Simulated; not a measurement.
# AlN with one O guest: a line through an energy map

How does the energy of AlN with one O guest (13 atoms in the cell, cell charge −2) vary with place of O13 along a2, at place of O13 along a1 = 0.667?

Program: an electronic-structure code. Level of theory: DFT PBE, scalar-relativistic, plane waves, PAW. These are calculated values, not measurements.

2 further runs of the same task are left out: 2 set aside as unsound or not needed.

## Step 1: The system as given

The structure is hexagonal, space group P6_3mc (No. 186). Conventional cell: a = 3.130 Å, b = 3.130 Å, c = 5.017 Å, α = 90.00°, β = 90.00°, γ = 120.00°. Al (site symmetry 3m) is surrounded by 4 N at 1.90 to 1.91 Å. N (site symmetry 3m) has 4 Al at 1.90 to 1.91 Å as nearest neighbours.

Coordinates:

```cif
data_structure
_symmetry_space_group_name_H-M 'P6_3mc'
_symmetry_Int_Tables_number 186
_cell_length_a 3.1298
_cell_length_b 3.1298
_cell_length_c 5.0173
_cell_angle_alpha 90.000
_cell_angle_beta 90.000
_cell_angle_gamma 120.000
_cell_volume 42.56
loop_
_atom_site_label
_atom_site_type_symbol
_atom_site_symmetry_multiplicity
_atom_site_Wyckoff_symbol
_atom_site_fract_x
_atom_site_fract_y
_atom_site_fract_z
_atom_site_occupancy
Al1 Al 2 b 0.33333 0.66667 0.00173 1
N1 N 2 b 0.33333 0.66667 0.38327 1
```

It is the result of an earlier relaxation at this level (volume 10.64 Å³/atom; gap on the mesh: 4.04 eV).

## Step 2: Plan of the line

Atoms count from 1 in the order of the input.

A guest moved over a lattice plane through the rigid host; the plane is (1 0 0) of the conventional cell, half-way across the widest gap between atomic layers, origin above Al4.

- place of O13 along a1: 6 values from 0.000 to 0.833, periodic
- place of O13 along a2: 6 values from 0.000 to 0.833, periodic

Nothing else is relaxed (host rigid, guest held in the plane). Points are written as (first, second).

The two vectors of the plane (Å): (1.565, -2.710, 0.000); (0.000, 0.000, -5.017).

## Step 3: The run at (4/6, 0/6) of the map's two axes

input.yaml

```yaml
crystal:
  lattice:
    - [0.0, 5.4209177894, 0.0]
    - [4.6946525174, 2.7104588947, 0.0]
    - [1.5648841725, 2.7104588947, -5.0173032437]
  atoms:
    - { symbol: Al, position: [0.3339095018, 0.0005761684, 0.9982714947] }
    - { symbol: Al, position: [0.6672428351, 0.3339095018, 0.9982714947] }
    - { symbol: Al, position: [0.0005761684, 0.6672428351, 0.9982714947] }
    - { symbol: Al, position: [0.1672428351, 0.5005761684, 0.4982714947] }
    - { symbol: Al, position: [0.5005761684, 0.8339095018, 0.4982714947] }
    - { symbol: Al, position: [0.8339095018, 0.1672428351, 0.4982714947] }
    - { symbol: "N", position: [0.4610904982, 0.1277571649, 0.6167285053] }
    - { symbol: "N", position: [0.7944238316, 0.4610904982, 0.6167285053] }
    - { symbol: "N", position: [0.1277571649, 0.7944238316, 0.6167285053] }
    - { symbol: "N", position: [0.2944238316, 0.6277571649, 0.1167285053] }
    - { symbol: "N", position: [0.6277571649, 0.9610904982, 0.1167285053] }
    - { symbol: "N", position: [0.9610904982, 0.2944238316, 0.1167285053] }
    - { symbol: O, position: [-0.2772016093, 0.8894176759, 0.4982714947] }
total_charge: -2
basis:
  ecutwfc: 420
kpoints:
  mp_grid: { grid: [6, 6, 4] }
hamiltonian:
  xc: pbe
  pseudopotentials: { kind: paw, paw: { folder: soft_1 } }
scf:
  occupations: { method: gaussian, width: 0.05 }
output:
  forces: true
  stress: true
  eigenvalues: true
  write_density: true
  write_potential: true
  elf: true
  volumetric_format: npy
```

On the command line:

```console
dft run input.yaml --threads 4 --pin off --max-ram 8192MiB --backend cpu --events-out ev --progress --plain --runs-dir out
```

Log:

```text
Warning: RAYON_NUM_THREADS=4 ignored (pool sized by the plan → 4); use --threads N
Engine: dft, aarch64-unknown-linux-gnu
Pseudopotentials: kind: paw
Pseudopotential: Al, paw, valence charge 3, recommended cutoff 420 eV (normal), <dir>
Pseudopotential: N, paw, valence charge 5, recommended cutoff 420 eV (normal), <dir>
Pseudopotential: O, paw, valence charge 6, recommended cutoff 420 eV (normal), <dir>
Functional definition: PBE
  parameter kappa = 0.804
  parameter beta = 0.06672455060314922
  exchange = pbe_x(kappa = kappa, mu = beta*pi^2/3)
  correlation = pbe_c(beta = beta)
Crystal: 13 atoms, lattice volume = 127.687 Å³
Basis set: ecut = 420 eV, 2483 PW (Γ), exchange–correlation on 80×80×80 points (8 copies of the dense FFT grid, shifted against one another)
Bands: 41, of which v1, the nominal top of the filled ones, is band 28 counted from 1 (27 counted from 0)
Symmetry: 1 space group operations
Space group: P1 (ITA 1), of the structure as read, at distance tolerance 5.0e-5 Å
k-points: 76 of 144 (time reversal used)
Non-local potential: Al, projectors of the file, l = 0: 2, l = 1: 2, l = 2: 1
Non-local potential: N, projectors of the file, l = 0: 2, l = 1: 2, l = 2: 1
Non-local potential: O, projectors of the file, l = 0: 2, l = 1: 2, l = 2: 1
PAW form: soft (Blöchl's): semilocal exchange-correlation on the pseudo side does not see the compensation charge
PAW one-centre angular grid: Al, 110 points (default); XC on 64 Gauss nodes
PAW one-centre angular grid: N, 110 points (default); XC on 64 Gauss nodes
PAW one-centre angular grid: O, 110 points (default); XC on 64 Gauss nodes
Initial density: superposition of atomic densities (chi_scale 0.1, normalization cell, long waves kept (reshape's long-wave potential 0.10 eV rms))
Initial wavefunctions: pseudopotential atomic-orbital guess
Functional: x = pbe(κ = 0.804, μ = 0.2195149727645171), c = pbe(β = 0.06672455060314922)
SCF iter   1: F=—  HF=-6084.675303 eV  |F-HF|=—  |Δ(HF+E_count)|=         —  Δρ=1.12e-1  dr2=1.97e1  ethr=3.10e-3  ⟨swp⟩=6.8  Hψ=14849  notcnv=0  defer=41
preconditioner: auto → Kerker (q_TF=auto, 2.378 Å⁻¹)  [metal: Δε(μ)=0.045 eV  Ē_g=13.922 eV  σ=0.050 eV  W_gap=0.43  n_scr=26 (ndim 8)  ℏωp=24.6 eV  f_vac=0.000  D(μ)=2.51/eV (n_scr^D=14)]
SCF iter   2: F=—  HF=-6080.124920 eV  |F-HF|=—  |Δ(HF+E_count)|=    4.55e0  Δρ=5.10e-2  dr2=2.73e0  ethr=3.10e-3  ⟨swp⟩=3.0  Hψ=6609  notcnv=0  defer=583
SCF iter   3: F=—  HF=-6079.515749 eV  |F-HF|=—  |Δ(HF+E_count)|=   6.09e-1  Δρ=2.52e-2  dr2=9.36e-1  ethr=3.10e-3  ⟨swp⟩=2.0  Hψ=6262  notcnv=0  defer=592
SCF iter   4: F=—  HF=-6079.367608 eV  |F-HF|=—  |Δ(HF+E_count)|=   1.48e-1  Δρ=1.43e-2  dr2=2.21e-1  ethr=1.67e-3  ⟨swp⟩=2.4  Hψ=3993  notcnv=0  defer=592
SCF iter   5: F=—  HF=-6079.333652 eV  |F-HF|=—  |Δ(HF+E_count)|=   3.40e-2  Δρ=2.90e-3  dr2=1.11e-2  ethr=3.95e-4  ⟨swp⟩=2.4  Hψ=6135  notcnv=0  defer=594
SCF iter   6: F=—  HF=-6079.333723 eV  |F-HF|=—  |Δ(HF+E_count)|=   7.09e-5  Δρ=5.90e-4  dr2=6.87e-4  ethr=1.98e-5  ⟨swp⟩=2.8  Hψ=4663  notcnv=0  defer=594
SCF iter   7: F=—  HF=-6079.333698 eV  |F-HF|=—  |Δ(HF+E_count)|=   2.50e-5  Δρ=1.61e-4  dr2=4.72e-5  ethr=1.23e-6  ⟨swp⟩=2.9  Hψ=4539  notcnv=0  defer=594
SCF iter   8: F=—  HF=-6079.333532 eV  |F-HF|=—  |Δ(HF+E_count)|=   1.66e-4  Δρ=4.30e-5  dr2=4.55e-6  ethr=8.44e-8  ⟨swp⟩=2.5  Hψ=4336  notcnv=0  defer=594
SCF iter   9: F=—  HF=-6079.333532 eV  |F-HF|=—  |Δ(HF+E_count)|=   6.04e-7  Δρ=1.31e-5  dr2=5.03e-7  ethr=8.13e-9  ⟨swp⟩=2.8  Hψ=4486  notcnv=0  defer=594
SCF iter  10: F=-6079.333532 eV  HF=-6079.333532 eV  |F-HF|=2.90e-8  |Δ(HF+E_count)|=   1.04e-7  Δρ=3.90e-6  dr2=4.56e-8  ethr=1.79e-10  ⟨swp⟩=17.3  Hψ=23505  notcnv=0
SCF 1 converged in 10 iterations: F = -6079.333532 eV  dr2 = 4.56e-8
SCF converged after 10 iterations
Free energy (F): -6079.333532 eV
Harris-Foulkes:  -6079.333532 eV  (|F-HF|=2.90e-8)
Internal energy: -6079.330941 eV  (E = F + TS)
E sigma→0 (E₀):  -6079.332236 eV
Entropy (-TS):   -0.002591 eV (-0.199 meV/atom)
Fermi energy:    12.430790 eV
--- Per-component energies (eV) ---
  E_band       = 123.142871
  E_kinetic    = 1166.055031
  E_local      = -1800.429841  (includes V_loc(G=0)·N_el)
  E_nonlocal   = 333.103997
  E_hartree    = 692.756639
  E_xc         = -690.943189
  E_vxc        = -765.942919  (∫ρ·V_xc dr)
  E_paw        = -3756.287466  (= ΣΔE_a)
  E_vpaw       = -195.163353  (= ΣTr[D̂ρ^β])
  E_aug_tail   = 0.006032  (compensation charges beyond the density's cutoff)
  E_ewald      = -2023.592145
  E_smearing   = -0.002591  (= −TS)
  E_closure    = 0.000000  (closes the sum)
  E_deformation_potential = -35.253824  (in the stress; not in F)
  Σ components = -6079.333532   (vs F -6079.333532, Δ=0.00e0)
--- Forces (eV/Å), atoms counted from 1 ---
  atom   1  Al     0.91724950     0.01730783     0.92547192
  atom   2  Al    -0.53887897     0.01998233     0.80581437
  atom   3  Al    -0.25617207    -0.08315008     0.60146924
  atom   4  Al     0.63198742    -0.43100699    -0.75039542
  atom   5  Al    -4.90502220   -20.08832447     0.35972664
  atom   6  Al    -0.44505498     0.24577868    -0.15597944
  atom   7  N     10.31384024    -3.62322824    -5.62821604
  atom   8  N     -5.75758609    -1.84540650    -1.90941503
  atom   9  N      0.26619865     2.51493529    -0.49197181
  atom  10  N     -0.05982328     0.20411194     0.06160487
  atom  11  N     -0.34295108    -1.54748676     1.07252687
  atom  12  N      0.89922845    -0.21238876    -0.71925965
  atom  13  O     -0.72302014    24.82889391     5.82866554
  max |Σ_I F_I| component: 4.21e-5 eV/Å
--- Stress (GPa, compression-positive) ---
       24.516757       4.634573      -5.094699
        4.634564      34.436153       1.506148
       -5.094701       1.506120       3.961573
  P = ⅓ Tr σ = 20.9715 GPa (209.715 kbar)
--- Band table (eV; the first three rows and the last of 76) ---
  k-point 0: bands = ["-12.6750", "-7.1945", "-5.6711", "-5.4447", "-5.3150", "-5.1446", "-4.5143", "0.8015", "0.9493", "1.4171", "2.4253", "2.6090", "2.8411", "3.4207", "3.6400", "4.4721", "5.1707", "5.4219", "6.1582", "6.3741", "6.4613", "6.5326", "6.8331", "7.1440", "7.3930", "7.4329", "8.5492", "11.5485", "12.4637", "13.4891", "14.1919", "14.3400", "15.0630", "15.2523", "15.2788", "15.7286", "16.2761", "16.9799", "18.4643", "18.5359", "18.7986"]
  k-point 1: bands = ["-12.6640", "-7.1323", "-5.7899", "-5.5130", "-5.3642", "-5.1649", "-4.5114", "0.9085", "1.3180", "1.6343", "2.5424", "2.8700", "3.1246", "3.2675", "3.9626", "4.4566", "4.6226", "5.0290", "5.7996", "6.0974", "6.5149", "6.5471", "6.7020", "6.7988", "7.0412", "7.5250", "8.5685", "12.1659", "12.6233", "12.9719", "14.2954", "14.4541", "14.9973", "15.2113", "15.6034", "16.4836", "16.7884", "17.0121", "18.3097", "18.4257", "18.5655"]
  k-point 2: bands = ["-12.6529", "-7.0496", "-5.9737", "-5.5625", "-5.3874", "-5.1721", "-4.5115", "1.0572", "1.5198", "2.1059", "2.7164", "3.0907", "3.2397", "3.5027", "3.8672", "4.3182", "4.5623", "4.9280", "5.3600", "5.5989", "5.8970", "6.4634", "6.6165", "6.6928", "6.9332", "7.6193", "8.5858", "12.2919", "12.7922", "13.2867", "13.9954", "14.4076", "15.3580", "16.0451", "16.2027", "16.2123", "16.7534", "16.9795", "17.5978", "18.3615", "18.4662"]
  k-point 75: bands = ["-12.6293", "-6.7385", "-6.3376", "-5.7423", "-5.4842", "-5.2018", "-4.2337", "1.0004", "1.4266", "1.6631", "2.2734", "3.0593", "3.4888", "3.6855", "3.8350", "4.4869", "5.1142", "5.4381", "5.6716", "5.8322", "5.8882", "6.1393", "6.4016", "6.7232", "6.9307", "8.2635", "9.0015", "12.1058", "12.6742", "12.9828", "14.0611", "14.0850", "14.5562", "15.6700", "16.0230", "16.2415", "16.4446", "16.5622", "17.2251", "17.6265", "18.2365"]
```

Run time: 25 s. Hardware: 4 threads of Arm Neoverse N1, shared host; peak memory 0.61 GiB.

Density in a lattice plane of the grid's cell (edges 5.42 and 5.42 Å, at 0.498 of the third edge), which holds Al and O.

Ten even steps from '0' (0.05 e/Å³) to '9' (8.74 e/Å³):
```
000000000000002466521000
001110000000001479852000
001111100000000258863100
000111100000000023442100
000011100000000001111000
000000000000000000000000
000000000000000000000000
000000000000000000110000
000000000000000000111100
000000000000000000111110
000000000000000000011110
000000000000000000000100
000000000000000000000000
000000000000000000000000
000000000011100000000000
000000000011110000000000
000000000001111000000000
000000000000111000000000
000000000000011110000000
000000000000001232100000
```
Columns run along the first of these edges and rows up along the second, over one cell in 24 and 20 even steps from the bottom left corner. Atoms in the plane (fractional): Al at (0.17, 0.50), Al at (0.50, 0.83), Al at (0.83, 0.17), O at (0.72, 0.89).

ELF in the same plane.

Values, 12 rows by 12 columns:
```
0.61 0.83 0.79 0.74 0.38 0.01 0.02 0.71 0.56 0.57 0.81 0.21
0.26 0.78 0.77 0.81 0.72 0.07 0.11 0.25 0.83 0.55 0.80 0.39
0.14 0.68 0.83 0.79 0.75 0.36 0.02 0.01 0.28 0.65 0.69 0.46
0.14 0.31 0.75 0.77 0.61 0.38 0.16 0.40 0.51 0.29 0.18 0.20
0.30 0.02 0.09 0.39 0.38 0.21 0.16 0.44 0.78 0.82 0.73 0.60
0.80 0.09 0.32 0.03 0.14 0.14 0.10 0.24 0.61 0.80 0.78 0.84
0.77 0.41 0.02 0.05 0.36 0.37 0.22 0.18 0.38 0.72 0.79 0.79
0.61 0.39 0.14 0.34 0.73 0.75 0.62 0.42 0.20 0.36 0.73 0.74
0.42 0.23 0.15 0.37 0.77 0.85 0.83 0.77 0.38 0.02 0.06 0.40
0.19 0.19 0.13 0.24 0.66 0.82 0.75 0.72 0.47 0.03 0.20 0.02
0.45 0.43 0.26 0.21 0.44 0.68 0.58 0.43 0.34 0.26 0.03 0.05
0.78 0.78 0.61 0.41 0.21 0.24 0.26 0.55 0.68 0.80 0.52 0.20
```
Columns run along the first of these edges and rows up along the second, over one cell in 12 and 12 even steps from the bottom left corner. Atoms in the plane (fractional): Al at (0.17, 0.50), Al at (0.50, 0.83), Al at (0.83, 0.17), O at (0.72, 0.89).

Both are smooth fields of the valence electrons: close to the nuclei they are not physical.

Outside the cores ELF peaks at 0.89 on the N–Al line, 0.8 Å from N; 0.88 on the O–Al line, 0.6 Å from O; 0.88 beside O, off the lines to its neighbours, 0.7 Å from O.

(Continued in part 2 of 2.)
